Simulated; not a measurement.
**Sb2Au: trial inputs**

The task: vary one input for Sb2Au at random, run each variation, and where one fails, undo its changes one group at a time.

Computed with an electronic-structure code (DFT PBE, scalar-relativistic, plane waves, PAW for the reference; the trials change it, as their inputs show, unless a step's input says otherwise).

**1. The structure to begin with**

Symmetry: Fm-3m, No. 225, cubic system. Conventional cell: a = 6.656 Å, b = 6.656 Å, c = 6.656 Å, α = 90.00°, β = 90.00°, γ = 90.00°. Sb (site symmetry -43m) is surrounded by 4 Au at 2.88 Å. Au (site symmetry m-3m) has 8 Sb at 2.88 Å as nearest neighbours.

Structure file:

```
CELL_PARAMETERS angstrom
0.00000 3.32800 3.32800
3.32800 0.00000 3.32800
3.32800 3.32800 0.00000
ATOMIC_POSITIONS crystal
Sb 0.25000 0.25000 0.25000
Sb 0.75000 0.75000 0.75000
Au 0.00000 0.00000 0.00000
```

The structure comes from the Crystallography Open Database; it is used as listed.

**2. The reference input**

input.yaml reads:

```yaml
crystal:
  lattice:
    - [0.0, 3.328, 3.328]
    - [3.328, 0.0, 3.328]
    - [3.328, 3.328, 0.0]
  atoms:
    - { symbol: Sb, position: [0.25, 0.25, 0.25] }
    - { symbol: Sb, position: [0.75, 0.75, 0.75] }
    - { symbol: Au, position: [0.0, 0.0, 0.0] }
basis:
  ecutwfc: 420
kpoints:
  mp_grid: { grid: [4, 4, 4] }
hamiltonian:
  xc: pbe
scf:
  occupations: { method: gaussian, width: 0.1 }
output:
  forces: true
  stress: true
  eigenvalues: true
```

Its results, from an earlier run: -8705.9956 eV/atom at zero smearing, pressure 9.25 GPa, largest force 0.000 eV/Å, no gap on the mesh, in 6 SCF cycles and 3 s.

Settings here are deliberately varied, not converged. Energies are extrapolated to zero smearing. Many trials also carry a cap on SCF cycles, which stays when other changes are undone.

**3. Trial 1**

input.yaml: that of step 2 with these lines changed.

```diff
@@ -10,3 +10,3 @@
 basis:
-  ecutwfc: 420
+  ecutwfc: "40 Ry"
 kpoints:
@@ -16,3 +16,3 @@
 scf:
-  occupations: { method: gaussian, width: 0.1 }
+  occupations: { method: gaussian, width: 0.048 }
 output:
```

Started as:

```bash
> dft run input.yaml --threads 1 --pin off --max-ram 1331MiB --backend cpu --events-out ev --progress --plain --runs-dir out
```

Log (excerpt; [...] marks lines left out):

```text
Warning: RAYON_NUM_THREADS=1 ignored (pool sized by the plan → 1); use --threads N
[...]
Pseudopotentials: kind: paw
Pseudopotential: Sb, paw, valence charge 15, recommended cutoff 420 eV (normal), Sb.paw
Pseudopotential: Au, paw, valence charge 19, recommended cutoff 420 eV (normal), Au.paw
Functional definition: PBE
[...]
Crystal: 3 atoms, lattice volume = 73.719 Å³
Basis set: ecut = 544.22772491976 eV, 2109 PW (Γ), exchange–correlation on 72×72×72 points (8 copies of the dense FFT grid, shifted against one another)
Bands: 30, of which v1, the nominal top of the filled ones, is band 25 counted from 1 (24 counted from 0)
Symmetry: 48 space group operations
Space group: Fm-3m (ITA 225), of the structure as read, at distance tolerance 4.2e-5 Å
k-points: 8 of 64
[...]
SCF iter   1: F=—  HF=-26117.993252 eV  |F-HF|=—  |Δ(HF+E_count)|=         —  Δρ=3.29e-3  dr2=1.28e-2  ethr=1.77e-3  ⟨swp⟩=7.9  Hψ=1096  notcnv=0
[...]
SCF iter   6: F=-26117.990975 eV  HF=-26117.990975 eV  |F-HF|=2.83e-8  |Δ(HF+E_count)|=   4.90e-7  Δρ=8.70e-6  dr2=4.87e-8  ethr=2.04e-10  ⟨swp⟩=8.9  Hψ=1209  notcnv=0
[...]
SCF converged after 6 iterations
Free energy (F): -26117.990975 eV
[...]
E sigma→0 (E₀):  -26117.989627 eV
Entropy (-TS):   -0.002696 eV (-0.899 meV/atom)
Fermi energy:    13.905957 eV
[...]
--- Forces (eV/Å), atoms counted from 1 ---
  atom   1  Sb     0.00000000    -0.00000000    -0.00000000
  atom   2  Sb    -0.00000000    -0.00000000    -0.00000000
  atom   3  Au    -0.00000000    -0.00000000     0.00000000
[...]
--- Stress (GPa, compression-positive) ---
        9.245791       0.000000       0.000000
        0.000000       9.245791      -0.000000
       -0.000000       0.000000       9.245791
  P = ⅓ Tr σ = 9.2458 GPa (92.458 kbar)
--- Band table (eV; the first three rows and the last of 8) ---
[...]
```

Wall time 4.3 s (1 thread of an x86-64 CPU, shared host); peak memory 0.36 GiB.

The run converges in 6 SCF iterations on 8 irreducible k-points: energy 0.90 meV per atom below the reference, pressure 9.25 GPa, no gap on the mesh.

**4. Trial 2**

input.yaml reads:

```yaml
crystal:
  lattice:
    - [0.0, 3.328, 3.328]
    - [3.328, 0.0, 3.328]
    - [3.328, 3.328, 0.0]
  atoms:
    - { symbol: Sb, position: [0.567, 1.144, 1.002] }
    - { symbol: Sb, position: [1.067, 1.644, 1.502] }
    - { symbol: Au, position: [0.317, 0.894, 0.752] }
basis:
  ecutwfc: 420
kpoints:
  mp_grid: { grid: [2.5, 2, 2] }
hamiltonian:
  xc: lda
scf:
  occupations: { method: fermi_dirac, width: 0.012 }
  max_iter: 79
output:
  forces: true
  stress: true
  eigenvalues: true
```

Started as:

```bash
> dft run input.yaml --threads 1 --pin off --max-ram 1331MiB --backend cpu --events-out ev --progress --plain --runs-dir out
```

Log:

```text
Error: YAML parse error: error: line 13 column 21: invalid u32
  --> <input>:13:21
   |
11 |   ecutwfc: 420
12 | kpoints:
13 |   mp_grid: { grid: [2.5, 2, 2] }
   |                     ^ invalid u32
14 | hamiltonian:
15 |   xc: lda
   |
```

Run time: 0.03 s. Hardware: 1 thread, shared host; peak memory 0.05 GiB.

The program refuses the input.

**5. Trial 2, with the k-points set back**

input.yaml: that of step 4 with these lines changed.

```diff
@@ -12,3 +12,3 @@
 kpoints:
-  mp_grid: { grid: [2.5, 2, 2] }
+  mp_grid: { grid: [4, 4, 4] }
 hamiltonian:
```

Started as:

```bash
> dft run input.yaml --threads 1 --pin off --max-ram 1331MiB --backend cpu --events-out ev --progress --plain --runs-dir out
```

Log (excerpt; [...] marks lines left out):

```text
[...]
SCF converged after 7 iterations
Free energy (F): -25536.427389 eV
[...]
E sigma→0 (E₀):  -25536.426546 eV
Entropy (-TS):   -0.001687 eV (-0.562 meV/atom)
Fermi energy:    13.573008 eV
[...]
--- Forces (eV/Å), atoms counted from 1 ---
  atom   1  Sb    -0.00000000     0.00000000     0.00000000
  atom   2  Sb    -0.00000000    -0.00000000    -0.00000000
  atom   3  Au    -0.00000000    -0.00000000    -0.00000000
[...]
--- Stress (GPa, compression-positive) ---
        2.928932       0.000000      -0.000000
       -0.000000       2.928932       0.000000
       -0.000000       0.000000       2.928932
  P = ⅓ Tr σ = 2.9289 GPa (29.289 kbar)
--- Band table (eV; the first three rows and the last of 8) ---
[...]
```

Wall time 4 s (1 thread of an x86-64 CPU, shared host); peak memory 0.33 GiB.

The run converges in 7 SCF iterations on 8 irreducible k-points: pressure 2.93 GPa, no gap on the mesh.

**6. Trial 3**

input.yaml: that of step 2 with these lines changed.

```diff
@@ -6,3 +6,3 @@
   atoms:
-    - { symbol: Sb, position: [0.25, 0.25, 0.25] }
+    - { symbol: Sb, position: [0.25, 0.25] }
     - { symbol: Sb, position: [0.75, 0.75, 0.75] }
@@ -16,3 +16,4 @@
 scf:
-  occupations: { method: gaussian, width: 0.1 }
+  occupations: { method: fermi_dirac, width: "0.005 Ry" }
+  max_iter: 53
 output:
```

Started as:

```bash
> dft run input.yaml --threads 1 --pin off --max-ram 1331MiB --backend cpu --events-out ev --progress --plain --runs-dir out
```

Log:

```text
Error: YAML parse error: error: line 7 column 21: invalid length 2, expected an array of length 3
 --> <input>:7:21
  |
5 |     - [3.328, 3.328, 0.0]
6 |   atoms:
7 |     - { symbol: Sb, position: [0.25, 0.25] }
  |                     ^ invalid length 2, expected an array of length 3
8 |     - { symbol: Sb, position: [0.75, 0.75, 0.75] }
9 |     - { symbol: Au, position: [0.0, 0.0, 0.0] }
  |
```

Wall time 0.03 s (1 thread, shared host); peak memory 0.05 GiB.

The program refuses the input.

**7. Trial 3, with the structure set back**

input.yaml: that of step 6 with these lines changed.

```diff
@@ -6,3 +6,3 @@
   atoms:
-    - { symbol: Sb, position: [0.25, 0.25] }
+    - { symbol: Sb, position: [0.25, 0.25, 0.25] }
     - { symbol: Sb, position: [0.75, 0.75, 0.75] }
```

Started as:

```bash
> dft run input.yaml --threads 1 --pin off --max-ram 1331MiB --backend cpu --events-out ev --progress --plain --runs-dir out
```

Log (excerpt; [...] marks lines left out):

```text
Warning: RAYON_NUM_THREADS=1 ignored (pool sized by the plan → 1); use --threads N
[...]
Pseudopotentials: kind: paw
Pseudopotential: Sb, paw, valence charge 15, recommended cutoff 420 eV (normal), Sb.paw
Pseudopotential: Au, paw, valence charge 19, recommended cutoff 420 eV (normal), Au.paw
Functional definition: PBE
[...]
Crystal: 3 atoms, lattice volume = 73.719 Å³
Basis set: ecut = 420 eV, 1459 PW (Γ), exchange–correlation on 64×64×64 points (8 copies of the dense FFT grid, shifted against one another)
Bands: 30, of which v1, the nominal top of the filled ones, is band 25 counted from 1 (24 counted from 0)
Symmetry: 48 space group operations
Space group: Fm-3m (ITA 225), of the structure as read, at distance tolerance 4.2e-5 Å
k-points: 8 of 64
[...]
SCF iter   1: F=—  HF=-26117.996300 eV  |F-HF|=—  |Δ(HF+E_count)|=         —  Δρ=3.24e-3  dr2=1.28e-2  ethr=1.77e-3  ⟨swp⟩=7.2  Hψ=1049  notcnv=0
[...]
SCF iter   6: F=-26117.994158 eV  HF=-26117.994158 eV  |F-HF|=3.20e-9  |Δ(HF+E_count)|=   1.02e-6  Δρ=2.83e-6  dr2=8.29e-9  ethr=2.04e-10  ⟨swp⟩=7.5  Hψ=1115  notcnv=0
[...]
SCF converged after 6 iterations
Free energy (F): -26117.994158 eV
[...]
E sigma→0 (E₀):  -26117.988298 eV
Entropy (-TS):   -0.011719 eV (-3.906 meV/atom)
Fermi energy:    13.844776 eV
[...]
--- Forces (eV/Å), atoms counted from 1 ---
  atom   1  Sb     0.00000000    -0.00000000     0.00000000
  atom   2  Sb     0.00000000    -0.00000000     0.00000000
  atom   3  Au    -0.00000000     0.00000000    -0.00000000
[...]
--- Stress (GPa, compression-positive) ---
        9.243079      -0.000000       0.000000
       -0.000000       9.243079       0.000000
       -0.000000      -0.000000       9.243079
  P = ⅓ Tr σ = 9.2431 GPa (92.431 kbar)
--- Band table (eV; the first three rows and the last of 8) ---
[...]
```

Wall time 3.1 s (1 thread of an x86-64 CPU, shared host); peak memory 0.33 GiB.

The run converges in 6 SCF iterations on 8 irreducible k-points: energy 0.46 meV per atom below the reference, pressure 9.24 GPa, no gap on the mesh.

**8. Trial 4**

input.yaml reads:

```yaml
crystal:
  lattice:
    - [0.0, 3.328, 3.328]
    - [3.328, 0.0, 3.328]
    - [3.328, 3.328, 0.0]
  atoms:
    - { symbol: Sb, position: [0.671, 1.058, 1.022] }
    - { symbol: Sb, position: [1.171, 1.558, 1.522] }
    - { symbol: Au, position: [0.421, 0.808, 0.772] }
basis:
  ecutwfc: "17 Ha"
kpoints:
  mp_grid: { grid: [2, 2, 2] }
hamiltonian:
  xc: rpbe
scf:
  occupations: { method: gaussian, width: 0.1 }
  mixing: { algorithm: anderson, beta: 0.088, preconditioner: kerker }
  max_iter: 61
output:
  forces: true
  stress: true
  eigenvalues: true
```

Started as:

```bash
> dft run input.yaml --threads 1 --pin off --max-ram 1331MiB --backend cpu --events-out ev --progress --plain --runs-dir out
```

Log (excerpt; [...] marks lines left out):

```text
Warning: RAYON_NUM_THREADS=1 ignored (pool sized by the plan → 1); use --threads N
[...]
Pseudopotentials: kind: paw
Pseudopotential: Sb, paw, valence charge 15, recommended cutoff 420 eV (normal), Sb.paw
Pseudopotential: Au, paw, valence charge 19, recommended cutoff 420 eV (normal), Au.paw
Functional definition: RPBE
[...]
Crystal: 3 atoms, lattice volume = 73.719 Å³
Basis set: ecut = 462.593566181796 eV, 1687 PW (Γ), exchange–correlation on 72×72×72 points (8 copies of the dense FFT grid, shifted against one another)
Bands: 30, of which v1, the nominal top of the filled ones, is band 25 counted from 1 (24 counted from 0)
Symmetry: 48 space group operations
Space group: Fm-3m (ITA 225), of the structure as read, at distance tolerance 4.2e-5 Å
k-points: 3 of 8
[...]
SCF iter   1: F=—  HF=-26148.987751 eV  |F-HF|=—  |Δ(HF+E_count)|=         —  Δρ=1.07e-2  dr2=1.49e-1  ethr=1.77e-3  ⟨swp⟩=6.0  Hψ=371  notcnv=0
[...]
SCF iter  14: F=-26148.949489 eV  HF=-26148.949489 eV  |F-HF|=1.01e-8  |Δ(HF+E_count)|=   1.74e-7  Δρ=3.72e-6  dr2=1.29e-8  ethr=2.52e-11  ⟨swp⟩=4.3  Hψ=342  notcnv=0
[...]
SCF converged after 14 iterations
Stability not checked: this state was not tested for a lower state beside it, because the mixer in use, unlike msr1, does not test its closes by its own steps (another_mixer; see scf.mixing.algorithm and scf.lower_state_search)
Free energy (F): -26148.949489 eV
[...]
E sigma→0 (E₀):  -26148.949456 eV
Entropy (-TS):   -0.000065 eV (-0.022 meV/atom)
Fermi energy:    13.733428 eV
[...]
--- Forces (eV/Å), atoms counted from 1 ---
  atom   1  Sb    -0.00000000    -0.00000000     0.00000000
  atom   2  Sb    -0.00000000    -0.00000000     0.00000000
  atom   3  Au    -0.00000000    -0.00000000    -0.00000000
[...]
--- Stress (GPa, compression-positive) ---
       12.574594      -0.000000      -0.000000
       -0.000000      12.574594      -0.000000
        0.000000      -0.000000      12.574594
  P = ⅓ Tr σ = 12.5746 GPa (125.746 kbar)
--- Band table (eV) ---
[...]
```

Wall time 3.7 s (1 thread of an x86-64 CPU, shared host); peak memory 0.33 GiB.

The run converges in 14 SCF iterations on 3 irreducible k-points: pressure 12.57 GPa, no gap on the mesh.

**9. The trials side by side**

```
trial                                                                        keys drawn  first outcome       set back  last run, energy against the reference (per atom)  its CPU time
    1                                          the wavefunction cutoff, the occupations      converged           none                                          -0.90 meV         4.2 s
    2                      the structure, the k-points, the occupations, the functional        refused   the k-points                                                n/a           4 s
    3                                                    the structure, the occupations        refused  the structure                                          -0.46 meV         2.9 s
    4  the structure, the wavefunction cutoff, the k-points, the mixing, the functional      converged           none                                                n/a         3.6 s
```

Of the 4 drawn inputs in this table 2 converged at once. Energies (at zero smearing) are compared only where functional, U, dispersion, potentials, charge, fields and number of atoms are the reference's. The inputs are trials, many of them unsound on purpose. Their numbers show the effect of the settings and aren't properties of the material.
